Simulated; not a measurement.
# Sr2Re: from a guess to a relaxed structure, part 3 of 3

Where does this trial cell of Sr2Re go when cell and atoms are let free?

DFT PBE, scalar-relativistic, plane waves, PAW. The steps go on from the part before.

### Step 6. Relaxing again on a mesh for the new cell

Contents of input.yaml:

```yaml
crystal:
  lattice:
    - [0.0, 3.7721673916, 3.7721673916]
    - [3.7721673916, 0.0, 3.7721673916]
    - [3.7721673916, 3.7721673916, 0.0]
  atoms:
    - { symbol: Sr, position: [0.25, 0.25, 0.25] }
    - { symbol: Sr, position: [0.75, 0.75, 0.75] }
    - { symbol: Re, position: [0.0, 0.0, 0.0], spin: 2.22 }
basis:
  ecutwfc: 420
kpoints:
  mp_grid: { grid: [10, 10, 10] }
hamiltonian:
  xc: pbe
scf:
  occupations: { method: gaussian, width: 0.1 }
output:
  forces: true
  stress: true
  eigenvalues: true
  populations: true
  write_density: true
  write_potential: true
  elf: true
  volumetric_format: npy
magnetization:
  spin_polarized: true
relax:
  adjacent_minimum: "off"
  f_tol: 0.01
  max_steps: 80
  cell: { stress_tol: 0.05 }
```

Run with:

```bash
$ dft run input.yaml --threads 1 --pin off --max-ram 2048MiB --backend cpu --events-out ev --progress --plain --runs-dir out
```

What it wrote, cut to the lines that bear on the results:

```text
Warning: RAYON_NUM_THREADS=1 ignored (pool sized by the plan → 1); use --threads N
[...]
Pseudopotentials: kind: paw
Pseudopotential: Sr, paw, valence charge 10, recommended cutoff 420 eV (normal), Sr.paw
Pseudopotential: Re, paw, valence charge 15, recommended cutoff 420 eV (normal), Re.paw
Functional definition: PBE
[...]
Crystal: 3 atoms, lattice volume = 107.350 Å³
[...]
  cell:  # Å, volume = 107.3502 Å³
    - [0.0, 3.7721673916, 3.7721673916]
    - [3.7721673916, 0.0, 3.7721673916]
    - [3.7721673916, 3.7721673916, 0.0]
  atoms:
    - { symbol: Sr, position: [0.25, 0.25, 0.25] }
    - { symbol: Sr, position: [0.75, 0.75, 0.75] }
    - { symbol: Re, position: [0.0, 0.0, 0.0] }
--- Löwdin populations: 3 sites ---
  site symbol       q [e]    m [muB]
     0     Sr      8.8996    -0.0551
     1     Sr      8.8996    -0.0551
     2     Re     16.2488     2.3795
  spilling = 0.027203 (of n_electrons = 35.000000)
```

It took 19 s on 1 thread of Intel Xeon 6975P-C (Granite Rapids), shared host; peak memory 0.56 GiB.

Step by step:

| step | energy from step 1 (eV/cell) | largest force component (eV/Å) | pressure (GPa) | volume (Å³) |
| --- | --- | --- | --- | --- |
| 1 | 0.0000 | 0.0000 | 0.02 | 107.35 |
| 2 | 0.0000 | 0.0000 | 0.02 | 107.35 |

Step 1 is the start. Step 2 repeats the geometry before it on a plane-wave basis chosen anew for that cell, so its energy need not be comparable with the rows above.

Lengths and angles in the start's conventional setting:

|  | before | after | change |
| --- | --- | --- | --- |
| a (Å) | 7.544 | 7.544 | 0.0 % |
| b (Å) | 7.544 | 7.544 | 0.0 % |
| c (Å) | 7.544 | 7.544 | 0.0 % |
| volume (Å³/atom) | 35.78 | 35.78 | 0.0 % |
| shortest distance (Å) | 3.267 | 3.267 | 0.0 % |
| space group (0.01 Å) | Fm-3m | Fm-3m | same |

The run keeps the 48 symmetry operations of the start, so it could not have lowered the symmetry.

Site by site:

```csv
atom,moment in the atom's sphere (μB),Löwdin electrons
Sr1,0.00,8.90
Sr2,0.00,8.90
Re3,2.01,16.25
```

The Löwdin counts miss 0.95 of the 35 electrons, which the atomic orbitals do not span, so they are no charges.

Axes a, b and c in the maps are those of this run's conventional cell (a, b, c = 7.544, 7.544, 7.544 Å).

Density in a lattice plane of the grid's cell (edges 7.54 and 7.54 Å, at 0.250 of the third edge), which holds Sr.

Values in e/Å³, 12 rows by 12 columns:
```
0.08 0.07 0.11 0.18 0.11 0.07 0.08 0.07 0.11 0.18 0.11 0.07
0.06 0.11 0.94 2.10 0.94 0.11 0.06 0.11 0.94 2.10 0.94 0.11
0.06 0.18 2.10 1.66 2.10 0.18 0.06 0.18 2.10 1.66 2.10 0.18
0.06 0.11 0.94 2.10 0.94 0.11 0.06 0.11 0.94 2.10 0.94 0.11
0.08 0.07 0.11 0.18 0.11 0.07 0.08 0.07 0.11 0.18 0.11 0.07
0.08 0.08 0.06 0.06 0.06 0.08 0.08 0.08 0.06 0.06 0.06 0.08
0.08 0.07 0.11 0.18 0.11 0.07 0.08 0.07 0.11 0.18 0.11 0.07
0.06 0.11 0.94 2.10 0.94 0.11 0.06 0.11 0.94 2.10 0.94 0.11
0.06 0.18 2.10 1.66 2.10 0.18 0.06 0.18 2.10 1.66 2.10 0.18
0.06 0.11 0.94 2.10 0.94 0.11 0.06 0.11 0.94 2.10 0.94 0.11
0.08 0.07 0.11 0.18 0.11 0.07 0.08 0.07 0.11 0.18 0.11 0.07
0.08 0.08 0.06 0.06 0.06 0.08 0.08 0.08 0.06 0.06 0.06 0.08
```
Columns run along the first of these edges and rows up along the second, over one cell in 12 and 12 even steps from the bottom left corner. Atoms in the plane (fractional): Sr at (0.25, 0.25), Sr at (0.75, 0.75), Sr at (0.25, 0.75), Sr at (0.75, 0.25).

ELF in the same plane.

Ten even steps from ' ' (0.05) to '@' (0.85):
```
++==--..          ..--==++==--..          ..--==
==--..  ..--==--..  ..--==--..  ..--==--..  ..--
::..  ::##@@@@@@##::  ..::..  ::##@@@@@@##::  ..
..  ..##@@%%**%%@@##..  ..  ..##@@%%**%%@@##..  
    ::%%@@==  ==@@%%::      ::%%@@==  ==@@%%::  
..  ..##@@%%**%%@@##..  ..  ..##@@%%**%%@@##..  
::..  ::##@@@@@@##::  ..::..  ::##@@@@@@##::  ..
==--..  ..--==--..  ..--==--..  ..--==--..  ..--
++==--..          ..--==++==--..          ..--==
++++==--::..  ..::--==++++++==--::..  ..::--==++
++==--..          ..--==++==--..          ..--==
==--..  ..--==--..  ..--==--..  ..--==--..  ..--
::..  ::##@@@@@@##::  ..::..  ::##@@@@@@##::  ..
..  ..##@@%%**%%@@##..  ..  ..##@@%%**%%@@##..  
    ::%%@@==  ==@@%%::      ::%%@@==  ==@@%%::  
..  ..##@@%%**%%@@##..  ..  ..##@@%%**%%@@##..  
::..  ::##@@@@@@##::  ..::..  ::##@@@@@@##::  ..
==--..  ..--==--..  ..--==--..  ..--==--..  ..--
++==--..          ..--==++==--..          ..--==
++++==--::..  ..::--==++++++==--::..  ..::--==++
```
Columns run along the first of these edges and rows up along the second, over one cell in 24 and 20 even steps from the bottom left corner. Atoms in the plane (fractional): Sr at (0.25, 0.25), Sr at (0.75, 0.75), Sr at (0.25, 0.75), Sr at (0.75, 0.25).

Both are smooth fields of the valence electrons: close to the nuclei they are not physical.

Spin density (up less down) in a lattice plane of the grid's cell (edges 7.54 and 7.54 Å, at 0.250 of the third edge), which holds Sr.

Ten even steps from ' ' (-0.01 e/Å³) to '@' (0.00 e/Å³):
```
******++--      --++**********++--      --++****
******++--..  ..--++**********++--..  ..--++****
========++==::==++==============++==::==++======
......::##@@##@@##::..........::##@@##@@##::....
        ++##..##==              ==##..##++      
......::##@@##@@##::..........::##@@##@@##::....
========++==::==++==============++==::==++======
******++--..  ..--++**********++--..  ..--++****
******++--      --++**********++--      --++****
******++--      --++**********++--      --++****
******++--      --++**********++--      --++****
******++--..  ..--++**********++--..  ..--++****
========++==::==++==============++==::==++======
......::##@@##@@##::..........::##@@##@@##::....
        ==##..##++              ++##..##==      
......::##@@##@@##::..........::##@@##@@##::....
========++==::==++==============++==::==++======
******++--..  ..--++**********++--..  ..--++****
******++--      --++**********++--      --++****
******++--      --++**********++--      --++****
```
Columns run along the first of these edges and rows up along the second, over one cell in 24 and 20 even steps from the bottom left corner. Atoms in the plane (fractional): Sr at (0.25, 0.25), Sr at (0.75, 0.75), Sr at (0.25, 0.75), Sr at (0.75, 0.25).

The highest ELF values outside the cores: 0.51 between the atoms, 1.8 Å from Re.

### Step 7. Outcome

The summary covers parts 1 to 3. Changes of volume or cell count from the first structure of part 1.

```
                              quantity                                                                      value
symmetry at the end (tolerance 0.05 Å)                                                space group Fm-3m (No. 225)
                     conventional cell  a = 7.544 Å, b = 7.544 Å, c = 7.544 Å, α = 90.00°, β = 90.00°, γ = 90.00°
                                volume                                                              35.78 Å³/atom
              energy over the elements                                                              +1.31 eV/atom
                       gap on the mesh                                                               none (metal)
                          total moment                                                               2.17 μB/cell
```

What this shows: The space group Fm-3m (No. 225) is kept, and the volume per atom grows by 70.8 % from the first guess. With a positive formation energy it can't be a ground state. No finished test with a distortion of lower symmetry is shown, so the end may be a saddle point. Spin-orbit coupling is left out for Re. Other magnetic orders were not searched.
